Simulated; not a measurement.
**CuF2: magnetic states**

The task, for CuF2: compare magnetic states; the runs are relaxing cell and atoms and single point.

Program: an electronic-structure code. Level of theory: DFT PBEsol+U, scalar-relativistic, plane waves, PAW. These are calculated values, not measurements.

## Step 1: The system as given

It takes space group P2_1/c (No. 14, monoclinic). Conventional cell: a = 3.320 Å, b = 4.540 Å, c = 5.343 Å, α = 90.00°, β = 121.44°, γ = 90.00°. Around Cu (site symmetry -1) lie 4 F at 1.91 to 1.93 Å. Around F (site symmetry 1) lie 2 Cu at 1.91 to 1.93 Å.

Coordinates:

```cif
data_structure
_symmetry_space_group_name_H-M 'P2_1/c'
_symmetry_Int_Tables_number 14
_cell_length_a 3.3200
_cell_length_b 4.5400
_cell_length_c 5.3433
_cell_angle_alpha 90.000
_cell_angle_beta 121.437
_cell_angle_gamma 90.000
_cell_volume 68.72
loop_
_atom_site_label
_atom_site_type_symbol
_atom_site_symmetry_multiplicity
_atom_site_Wyckoff_symbol
_atom_site_fract_x
_atom_site_fract_y
_atom_site_fract_z
_atom_site_occupancy
Cu1 Cu 2 a 0.00000 0.50000 0.50000 1
F1 F 4 e 0.25600 0.80000 0.80000 1
```

The structure rests on an entry of the Crystallography Open Database; cell or positions may have been set otherwise for this series.

## Step 2: Relaxing cell and atoms: CuF2, moments +−−+

Input file input.yaml:

```yaml
crystal:
  lattice:
    - [6.64, 0.0, 0.0]
    - [0.0, 4.54, 0.0]
    - [-2.7868682953, 0.0, 4.5589330534]
  atoms:
    - { symbol: Cu, position: [0.0, 0.0, 0.0], spin: 1.0 }
    - { symbol: Cu, position: [0.5, 0.0, 0.0], spin: -1.0 }
    - { symbol: Cu, position: [0.0, 0.5, 0.5], spin: -1.0 }
    - { symbol: Cu, position: [0.5, 0.5, 0.5], spin: 1.0 }
    - { symbol: F, position: [0.128, 0.3, 0.3] }
    - { symbol: F, position: [0.628, 0.3, 0.3] }
    - { symbol: F, position: [0.372, 0.8, 0.2] }
    - { symbol: F, position: [0.872, 0.8, 0.2] }
    - { symbol: F, position: [0.372, 0.7, 0.7] }
    - { symbol: F, position: [0.872, 0.7, 0.7] }
    - { symbol: F, position: [0.128, 0.2, 0.8] }
    - { symbol: F, position: [0.628, 0.2, 0.8] }
magnetization:
  spin_polarized: true
scf:
  occupations: { method: gaussian, width: 0.02 }
output:
  forces: true
  stress: true
  populations: true
  write_density: true
  write_potential: true
  elf: true
  volumetric_format: npy
hamiltonian:
  hubbard: { sites: [{ species: Cu, l: d, u_eff: 7.0 }] }
  xc: pbesol
relax:
  f_tol: 0.01
  cell: { stress_tol: 0.05 }
kpoints:
  mp_grid: { grid: [4, 6, 5] }
```

Command:

```sh
$ dft run input.yaml --threads 4 --pin off --max-ram 12288MiB --backend cpu --events-out ev --progress --plain --runs-dir out
```

The log of the run:

```text
Warning: RAYON_NUM_THREADS=4 ignored (pool sized by the plan → 4); use --threads N
Cu: projections on atomic orbitals take those of the free atom [Ne] 3s2 3p6 3d10 4s1, of charge +0.00 (hamiltonian.pseudopotentials.projection_atoms); the dataset's partial waves leave at most 2.0e-6 of an orbital's norm unspanned inside its sphere
F: projections on atomic orbitals take those of the free atom [He] 2s2 2p5, of charge +0.00 (hamiltonian.pseudopotentials.projection_atoms); the dataset's partial waves leave at most 1.6e-8 of an orbital's norm unspanned inside its sphere
Engine: dft, aarch64-unknown-linux-gnu
Pseudopotentials: kind: paw
Pseudopotential: Cu, paw, valence charge 19, recommended cutoff 420 eV (normal), Cu.paw
Pseudopotential: F, paw, valence charge 7, recommended cutoff 420 eV (normal), F.paw
Functional definition: PBEsol
  exchange = pbesol_x
  correlation = pbesol_c
Crystal: 12 atoms, lattice volume = 137.432 Å³
Basis set: ecut = 420 eV, 2697 PW (Γ), exchange–correlation on 90×64×72 points (8 copies of the dense FFT grid, shifted against one another)
Bands: 82, of which v1, the nominal top of the filled ones, is band 66 counted from 1 (65 counted from 0)
Symmetry: 4 space group operations
Space group: P21/c (ITA 14), of the structure as read, at distance tolerance 5.2e-5 Å
Magnetic group: BNS 14.80 (UNI 87), of the structure as read, at distance tolerance 5.2e-5 Å
k-points: 44 of 120
Non-local potential: Cu, projectors of the file, l = 0: 3, l = 1: 2, l = 2: 3, l = 3: 1
Non-local potential: F, projectors of the file, l = 0: 2, l = 1: 2, l = 2: 1
PAW form: soft (Blöchl's): semilocal exchange-correlation on the pseudo side does not see the compensation charge
PAW frozen core: Cu, regenerated for the run's functional, and the local potential with it (the file was generated under x = pbe(κ = 0.804, μ = 0.2195149727645171), c = pbe(β = 0.06672455060314922))
PAW frozen core: F, regenerated for the run's functional, and the local potential with it (the file was generated under x = pbe(κ = 0.804, μ = 0.2195149727645171), c = pbe(β = 0.06672455060314922))
PAW one-centre angular grid: Cu, 590 points (default); XC on 64 Gauss nodes
PAW one-centre angular grid: F, 110 points (default); XC on 64 Gauss nodes
Initial density: superposition of atomic densities (chi_scale 0.1, normalization cell, long waves kept (reshape's long-wave potential 0.01 eV rms))
Starting moments: Σ|m| = 4 μB on 4 of 12 sites
Starting magnetic order: antiferromagnet; a translation exchanges its spin sublattices: spin-degenerate at every k-point
Initial wavefunctions: pseudopotential atomic-orbital guess
Functional: x = pbesol(κ = 0.804, μ = 0.12345679012345678), c = pbesol(β = 0.046)
the translation (0.5, 0, 0) carries every atom to within crystal.symmetry.tolerance of an atom of its element with the starting moment reversed, but both spin channels are solved: the dense FFT box has an odd point count along it
SCF iter   1: F=—  HF=-32765.759243 eV  |F-HF|=—  |Δ(HF+E_count)|=         —  Δρ=1.62e-1 (↑1.62e-1 ↓1.62e-1)  dr2=8.26e1  dr2_m=8.34e0  M=0.000 μB ∫|m|=0.442 μB  β_m=0.30  ethr=3.10e-3  ⟨swp⟩=5.9  Hψ=26671  notcnv=0  defer=32
preconditioner: auto → Kerker (q_TF=auto, 2.710 Å⁻¹)  [metal: Δε(μ)=0.004 eV  Ē_g=17.373 eV  σ=0.020 eV  W_gap=0.12  n_scr=42 (ndim 8)  ℏωp=31.7 eV  f_vac=0.125  D(μ)=15.10/eV (n_scr^D=210)]
spin=Collinear: Kerker preconditioning applied to the charge; magnetization (m = ρ↑ − ρ↓) channel mixes plain (no charge-response kernel on spin).
SCF iter   2: F=—  HF=-32747.906558 eV  |F-HF|=—  |Δ(HF+E_count)|=    1.79e1  Δρ=6.41e-2 (↑6.41e-2 ↓6.41e-2)  dr2=1.09e1  dr2_m=2.37e0  M=-0.000 μB ∫|m|=1.382 μB  β_m=0.30  ethr=3.10e-3  ⟨swp⟩=3.0  Hψ=15359  notcnv=0  defer=798
preconditioner: auto → Resta (q_TF=auto, 2.710 Å⁻¹)  ε∞=4.6  [insulator: Δε(μ)=0.042 eV  Ē_g=16.642 eV  σ=0.020 eV  W_gap=0.86  n_scr=42 (ndim 8)  ℏωp=31.7 eV  f_vac=0.122  D(μ)=0.69/eV (n_scr^D=0)  ε∞_Penn≈4.6]
[... 133 lines left out ...]
Per-site moments (μB) at R_I (Å): [(0.7861795640431891, 0.7910351195967912), (-0.7861797908047596, 0.7910350081569097), (-0.7861797908047596, 0.7910350081569099), (0.7861795640431891, 0.7910351195967912), (-0.0013372845189113887, 0.7910351195967912), (0.001337412949630897, 0.7910350081569097), (-0.0013372845189114305, 0.7910351195967912), (0.001337412949630876, 0.7910350081569099), (0.0013374129496308942, 0.7910350081569103), (-0.0013372845189112918, 0.7910351195967921), (0.001337412949630896, 0.7910350081569101), (-0.0013372845189112753, 0.7910351195967916)]
Free energy (F): -32750.240135 eV
Harris-Foulkes:  -32750.240135 eV  (|F-HF|=2.55e-11)
Internal energy: -32750.240135 eV  (E = F + TS)
E sigma→0 (E₀):  -32750.240135 eV
Fermi energy:    5.950792 eV
--- Per-component energies (eV) ---
  E_band       = -2533.715378
  E_kinetic    = 2820.377917
  E_local      = -25174.143351  (includes V_loc(G=0)·N_el)
  E_nonlocal   = 2152.583715
  E_hartree    = 10668.591173
  E_xc         = -972.459419
  E_vxc        = -1256.140415  (∫ρ·V_xc dr)
  E_hubbard    = 2.961367  (on-site DFT+U / exact-exchange correction)
  E_vhub       = -122.533950  (the Hubbard potential's part of the band-sum identity)
  E_paw        = -8038.919873  (= ΣΔE_a)
  E_vpaw       = -2291.059429  (= ΣTr[D̂ρ^β])
  E_aug_tail   = 0.017591  (compensation charges beyond the density's cutoff)
  E_ewald      = -14210.413604
  E_core_change = 1.164350  (= ΣΔE_core)
  E_smearing   = -0.000000  (= −TS)
  E_closure    = 0.000000  (closes the sum)
  Σ components = -32750.240135   (vs F -32750.240135, Δ=0.00e0)
--- Forces (eV/Å), atoms counted from 1 ---
  atom   1  Cu     0.00000000     0.00000000     0.00000000
  atom   2  Cu     0.00000000     0.00000000     0.00000000
  atom   3  Cu     0.00000000     0.00000000    -0.00000000
  atom   4  Cu     0.00000000     0.00000000     0.00000000
  atom   5  F      0.00050913     0.00018126     0.00022579
  atom   6  F      0.00049689     0.00018840     0.00023654
  atom   7  F     -0.00050913     0.00018126    -0.00022579
  atom   8  F     -0.00049689     0.00018840    -0.00023654
  atom   9  F     -0.00049689    -0.00018840    -0.00023654
  atom  10  F     -0.00050913    -0.00018126    -0.00022579
  atom  11  F      0.00049689    -0.00018840     0.00023654
  atom  12  F      0.00050913    -0.00018126     0.00022579
  max |Σ_I F_I| component: 0.00e0 eV/Å
--- Stress (GPa, compression-positive) ---
       -0.011699       0.000000       0.008813
        0.000000       0.008724       0.000000
        0.008813       0.000000       0.019266
  P = ⅓ Tr σ = 0.0054 GPa (0.054 kbar)
--- Band table (eV; the first three rows and the last of 88) ---
[... 4 lines left out ...]
--- Relaxed structure (8 steps of the walk, 8 accepted, 2 SCFs on fresh bases) ---
  F+E_penalty+E_count = -32750.24013451 eV   max|allowed force component| = 5.091e-4 eV/Å   (the final SCF, on the basis selected at the relaxed cell)
  cell:  # Å, volume = 137.2990 Å³
    - [6.594677990616627, -2.4590654374806156e-18, 0.022149292375834708]
    - [-1.6813489587593366e-18, 4.544850240839595, -2.9769090119302795e-18]
    - [-2.7526388356386406, -1.9572314504297856e-18, 4.5716917593787185]
  atoms:
    - { symbol: Cu, position: [-1.105238078355743e-19, -2.121068220690788e-35, -3.9636546526199396e-20] }
    - { symbol: Cu, position: [0.5, -1.5422485882788412e-35, 0.0] }
    - { symbol: Cu, position: [2.7755575615628914e-17, 0.4999999999999999, 0.49999999999999994] }
    - { symbol: Cu, position: [0.4999999999999999, 0.4999999999999999, 0.49999999999999983] }
    - { symbol: F, position: [0.12851243689240058, 0.30243656792765833, 0.2917099977888162] }
    - { symbol: F, position: [0.6285125923797701, 0.3024365438388055, 0.2917099280000234] }
    - { symbol: F, position: [0.37148756310759934, 0.8024365679276584, 0.20829000221118377] }
    - { symbol: F, position: [0.8714874076202297, 0.8024365438388055, 0.2082900719999766] }
    - { symbol: F, position: [0.37148740762022964, 0.6975634561611943, 0.7082900719999764] }
    - { symbol: F, position: [0.8714875631075991, 0.6975634320723414, 0.7082900022111833] }
    - { symbol: F, position: [0.12851259237977025, 0.1975634561611943, 0.7917099280000234] }
    - { symbol: F, position: [0.6285124368924006, 0.19756343207234162, 0.7917099977888163] }
--- Löwdin populations: 12 sites ---
  site symbol       q [e]    m [muB]
     0     Cu     17.6199     0.7639
     1     Cu     17.6199    -0.7639
     2     Cu     17.6199    -0.7639
     3     Cu     17.6199     0.7639
     4      F      7.6197    -0.0004
     5      F      7.6197     0.0004
     6      F      7.6197    -0.0004
     7      F      7.6197     0.0004
     8      F      7.6197     0.0004
     9      F      7.6197    -0.0004
    10      F      7.6197     0.0004
    11      F      7.6197    -0.0004
  spilling = 0.004266 (of n_electrons = 132.000000)
```

Run time: 5.3 min. Hardware: 4 threads of Arm Neoverse V2, shared host; peak memory 3.9 GiB.

The steps of the relaxation:

```csv
step,E - E(step 1) (eV/cell),largest force component (eV/Å),pressure (GPa),volume (Å³)
1,0.0000,0.1194,0.53,137.43
2,-0.0088,0.0886,0.24,137.72
3,-0.0188,0.0316,0.06,137.54
4,-0.0215,0.0053,-0.09,137.45
5,-0.0231,0.0068,0.12,137.16
6,-0.0226,0.0039,-0.02,137.30
7,-0.0226,0.0009,0.00,137.30
8,-0.0224,0.0012,0.00,137.30
9,-0.0225,0.0006,0.00,137.30
10,-0.0224,0.0005,0.01,137.30
10,-0.0224,0.0005,0.01,137.30
```

Step 1 is the start. Steps 8, 10 each repeat the geometry before them on a plane-wave basis chosen anew, so the energy can jump there without any move.

|  | before | after | change |
| --- | --- | --- | --- |
| a (Å) | 6.640 | 6.595 | -0.7 % |
| b (Å) | 4.540 | 4.545 | +0.1 % |
| c (Å) | 5.343 | 5.336 | -0.1 % |
| β (°) | 121.44 | 120.86 | -0.5 % |
| volume (Å³/atom) | 11.45 | 11.44 | -0.1 % |
| shortest distance (Å) | 1.907 | 1.918 | +0.6 % |
| space group (0.01 Å) | P2_1/c | P2_1/c | same |

The run keeps the 4 symmetry operations of the start, so it could not have lowered the symmetry.

By site:

| atom | moment in the atom's sphere (μB) | Löwdin electrons |
| --- | --- | --- |
| Cu1 | 0.79 | 17.62 |
| Cu2 | -0.79 | 17.62 |
| Cu3 | -0.79 | 17.62 |
| Cu4 | 0.79 | 17.62 |
| F5 | 0.00 | 7.62 |
| F6 | 0.00 | 7.62 |
| F7 | 0.00 | 7.62 |
| F8 | 0.00 | 7.62 |
| F9 | 0.00 | 7.62 |
| F10 | 0.00 | 7.62 |
| F11 | 0.00 | 7.62 |
| F12 | 0.00 | 7.62 |

The Löwdin counts miss 0.56 of the 132 electrons, which the atomic orbitals do not span, so they are no charges.

Density in a lattice plane of the grid's cell (edges 6.59 and 5.34 Å, at 0.000 of the third edge), which holds Cu.

Ten even steps from ' ' (0.00 e/Å³) to '@' (69.88 e/Å³):
```
--..                ..----..                ..--
                                                
                                                
                                                
                                                
                                                
                                                
                                                
                                                
                                                
                                                
                                                
                                                
                                                
----..                ..----..                ..
@@++..                ==@@==                ..++
```
Columns run along the first of these edges and rows up along the second, over one cell in 24 and 16 even steps from the bottom left corner. Atoms in the plane (fractional): Cu at (1.00, 1.00), Cu at (0.50, 0.00).

ELF in the same plane.

Ten even steps from ' ' (0.01) to '@' (0.93):
```
##--..  ....    ..::==##**--........    ..::==##
::....::--::..  ..::::--::....::--::..  ..::::--
....--++++--..  ............--++++--..  ........
  ::++**++::            ..::++**++::            
..--====::              ..--====::              
..::::..                ..::::..                
                                                
                                                
                                                
..                ..::::..                ..::::
..              ::====--..              ::====--
              ::++**++::..            ::++**++::
..........  ..--++++--............  ..--++++--..
::--::::..  ..::--::....::--::::..  ..::--::....
####==::..    ........--**##==::..    ....  ..--
@@##--..          ..--##@@##--..          ..--##
```
Columns run along the first of these edges and rows up along the second, over one cell in 24 and 16 even steps from the bottom left corner. Atoms in the plane (fractional): Cu at (1.00, 1.00), Cu at (0.50, 0.00).

Both are smooth fields of the valence electrons: close to the nuclei they are not physical.

Spin density (up less down) in a lattice plane of the grid's cell (edges 6.59 and 5.34 Å, at 0.000 of the third edge), which holds Cu.

Ten even steps from '0' (-3.24 e/Å³) to '9' (3.63 e/Å³):
```
654444444443234444444456
444444444444444444444444
444444444444444444444444
444444444444444444444444
444444444444444444444444
444444444444444444444444
444444444444444444444444
444444444444444444444444
444444444444444444444444
444444444444444444444444
444444444444444444444444
444444444444444444444444
444444444444444444444444
444444444444444444444444
665444444443234444444445
975444444442024444444457
```
Columns run along the first of these edges and rows up along the second, over one cell in 24 and 16 even steps from the bottom left corner. Atoms in the plane (fractional): Cu at (1.00, 1.00), Cu at (0.50, 0.00).

Maxima of ELF outside the ion cores: 0.84 beside F, off the lines to its neighbours, 0.6 Å from F; 0.84 in the shell around F, 0.6 Å from F.

## Step 3: Single point: total moment held at 4 μB

input.yaml: that of step 2 with these lines changed.

```diff
@@ -7,4 +7,4 @@
     - { symbol: Cu, position: [0.0, 0.0, 0.0], spin: 1.0 }
-    - { symbol: Cu, position: [0.5, 0.0, 0.0], spin: -1.0 }
-    - { symbol: Cu, position: [0.0, 0.5, 0.5], spin: -1.0 }
+    - { symbol: Cu, position: [0.5, 0.0, 0.0], spin: 1.0 }
+    - { symbol: Cu, position: [0.0, 0.5, 0.5], spin: 1.0 }
     - { symbol: Cu, position: [0.5, 0.5, 0.5], spin: 1.0 }
@@ -20,2 +20,4 @@
   spin_polarized: true
+  initial_magnetization: 4
+  spin_locking: { lock_magnetization: hard }
 scf:
@@ -26,6 +28,2 @@
   populations: true
-  write_density: true
-  write_potential: true
-  elf: true
-  volumetric_format: npy
 hamiltonian:
@@ -33,5 +31,2 @@
   xc: pbesol
-relax:
-  f_tol: 0.01
-  cell: { stress_tol: 0.05 }
 kpoints:
```

Command:

```sh
$ dft run input.yaml --threads 4 --pin off --max-ram 12288MiB --backend cpu --events-out ev --progress --plain --runs-dir out
```

The log of the run, shortened:

```text
Warning: output.stress: scf.convergence.dr2_threshold = 1e-7 eV (the SCF's general default) is looser than the 1.2e-9 eV advised for a printed stress (1e-10 eV for each atom of the cell: 12). What an SCF threshold leaves in a stress goes as its square root, and in the free energy as the [...]
Warning: RAYON_NUM_THREADS=4 ignored (pool sized by the plan → 4); use --threads N
[...]
  P = ⅓ Tr σ = 0.7952 GPa (7.952 kbar)
--- Band table (eV; the first three rows and the last of 88) ---
[...]
Occupation matrices written to <dir>
--- Löwdin populations: 12 sites ---
  site symbol       q [e]    m [muB]
     0     Cu     17.6140     0.7771
     1     Cu     17.6140     0.7771
     2     Cu     17.6140     0.7771
     3     Cu     17.6140     0.7771
     4      F      7.6222     0.1065
     5      F      7.6222     0.1065
     6      F      7.6222     0.1065
     7      F      7.6222     0.1065
     8      F      7.6222     0.1065
     9      F      7.6222     0.1065
    10      F      7.6222     0.1065
    11      F      7.6222     0.1065
  spilling = 0.004291 (of n_electrons = 132.000000)
```

Run time: 1.7 min. Hardware: 4 threads of Arm Neoverse V2, shared host; peak memory 2.9 GiB.

Per atom:

| atom | moment in the atom's sphere (μB) | Löwdin electrons |
| --- | --- | --- |
| Cu1 | 0.80 | 17.61 |
| Cu2 | 0.80 | 17.61 |
| Cu3 | 0.80 | 17.61 |
| Cu4 | 0.80 | 17.61 |
| F5 | 0.09 | 7.62 |
| F6 | 0.09 | 7.62 |
| F7 | 0.09 | 7.62 |
| F8 | 0.09 | 7.62 |
| F9 | 0.09 | 7.62 |
| F10 | 0.09 | 7.62 |
| F11 | 0.09 | 7.62 |
| F12 | 0.09 | 7.62 |

The Löwdin counts miss 0.57 of the 132 electrons, which the atomic orbitals do not span, so they are no charges.

## Step 4: Single point: moments ++−−

input.yaml: that of step 3 with these lines changed.

```diff
@@ -8,4 +8,4 @@
     - { symbol: Cu, position: [0.5, 0.0, 0.0], spin: 1.0 }
-    - { symbol: Cu, position: [0.0, 0.5, 0.5], spin: 1.0 }
-    - { symbol: Cu, position: [0.5, 0.5, 0.5], spin: 1.0 }
+    - { symbol: Cu, position: [0.0, 0.5, 0.5], spin: -1.0 }
+    - { symbol: Cu, position: [0.5, 0.5, 0.5], spin: -1.0 }
     - { symbol: F, position: [0.128, 0.3, 0.3] }
@@ -20,4 +20,2 @@
   spin_polarized: true
-  initial_magnetization: 4
-  spin_locking: { lock_magnetization: hard }
 scf:
```

Command:

```sh
$ dft run input.yaml --threads 4 --pin off --max-ram 12288MiB --backend cpu --events-out ev --progress --plain --runs-dir out
```

The log of the run, shortened:

```text
Warning: RAYON_NUM_THREADS=4 ignored (pool sized by the plan → 4); use --threads N
Cu: projections on atomic orbitals take those of the free atom [Ne] 3s2 3p6 3d10 4s1, of charge +0.00 (hamiltonian.pseudopotentials.projection_atoms); the dataset's partial waves leave at most 2.0e-6 of an orbital's norm unspanned inside its sphere
[...]
--- Löwdin populations: 12 sites ---
  site symbol       q [e]    m [muB]
     0     Cu     17.6202     0.7621
     1     Cu     17.6202     0.7621
     2     Cu     17.6202    -0.7621
     3     Cu     17.6202    -0.7621
     4      F      7.6196    -0.0013
     5      F      7.6196    -0.0013
     6      F      7.6196     0.0013
     7      F      7.6196     0.0013
     8      F      7.6196    -0.0013
     9      F      7.6196    -0.0013
    10      F      7.6196     0.0013
    11      F      7.6196     0.0013
  spilling = 0.004262 (of n_electrons = 132.000000)
```

Run time: 2.2 min. Hardware: 4 threads of Arm Neoverse V2, shared host; peak memory 3.8 GiB.

Site by site:

| atom | moment in the atom's sphere (μB) | Löwdin electrons |
| --- | --- | --- |
| Cu1 | 0.78 | 17.62 |
| Cu2 | 0.78 | 17.62 |
| Cu3 | -0.78 | 17.62 |
| Cu4 | -0.78 | 17.62 |
| F5 | 0.00 | 7.62 |
| F6 | 0.00 | 7.62 |
| F7 | 0.00 | 7.62 |
| F8 | 0.00 | 7.62 |
| F9 | 0.00 | 7.62 |
| F10 | 0.00 | 7.62 |
| F11 | 0.00 | 7.62 |
| F12 | 0.00 | 7.62 |

The Löwdin counts miss 0.56 of the 132 electrons, which the atomic orbitals do not span, so they are no charges.

(Part 1 of 3 ends here.)
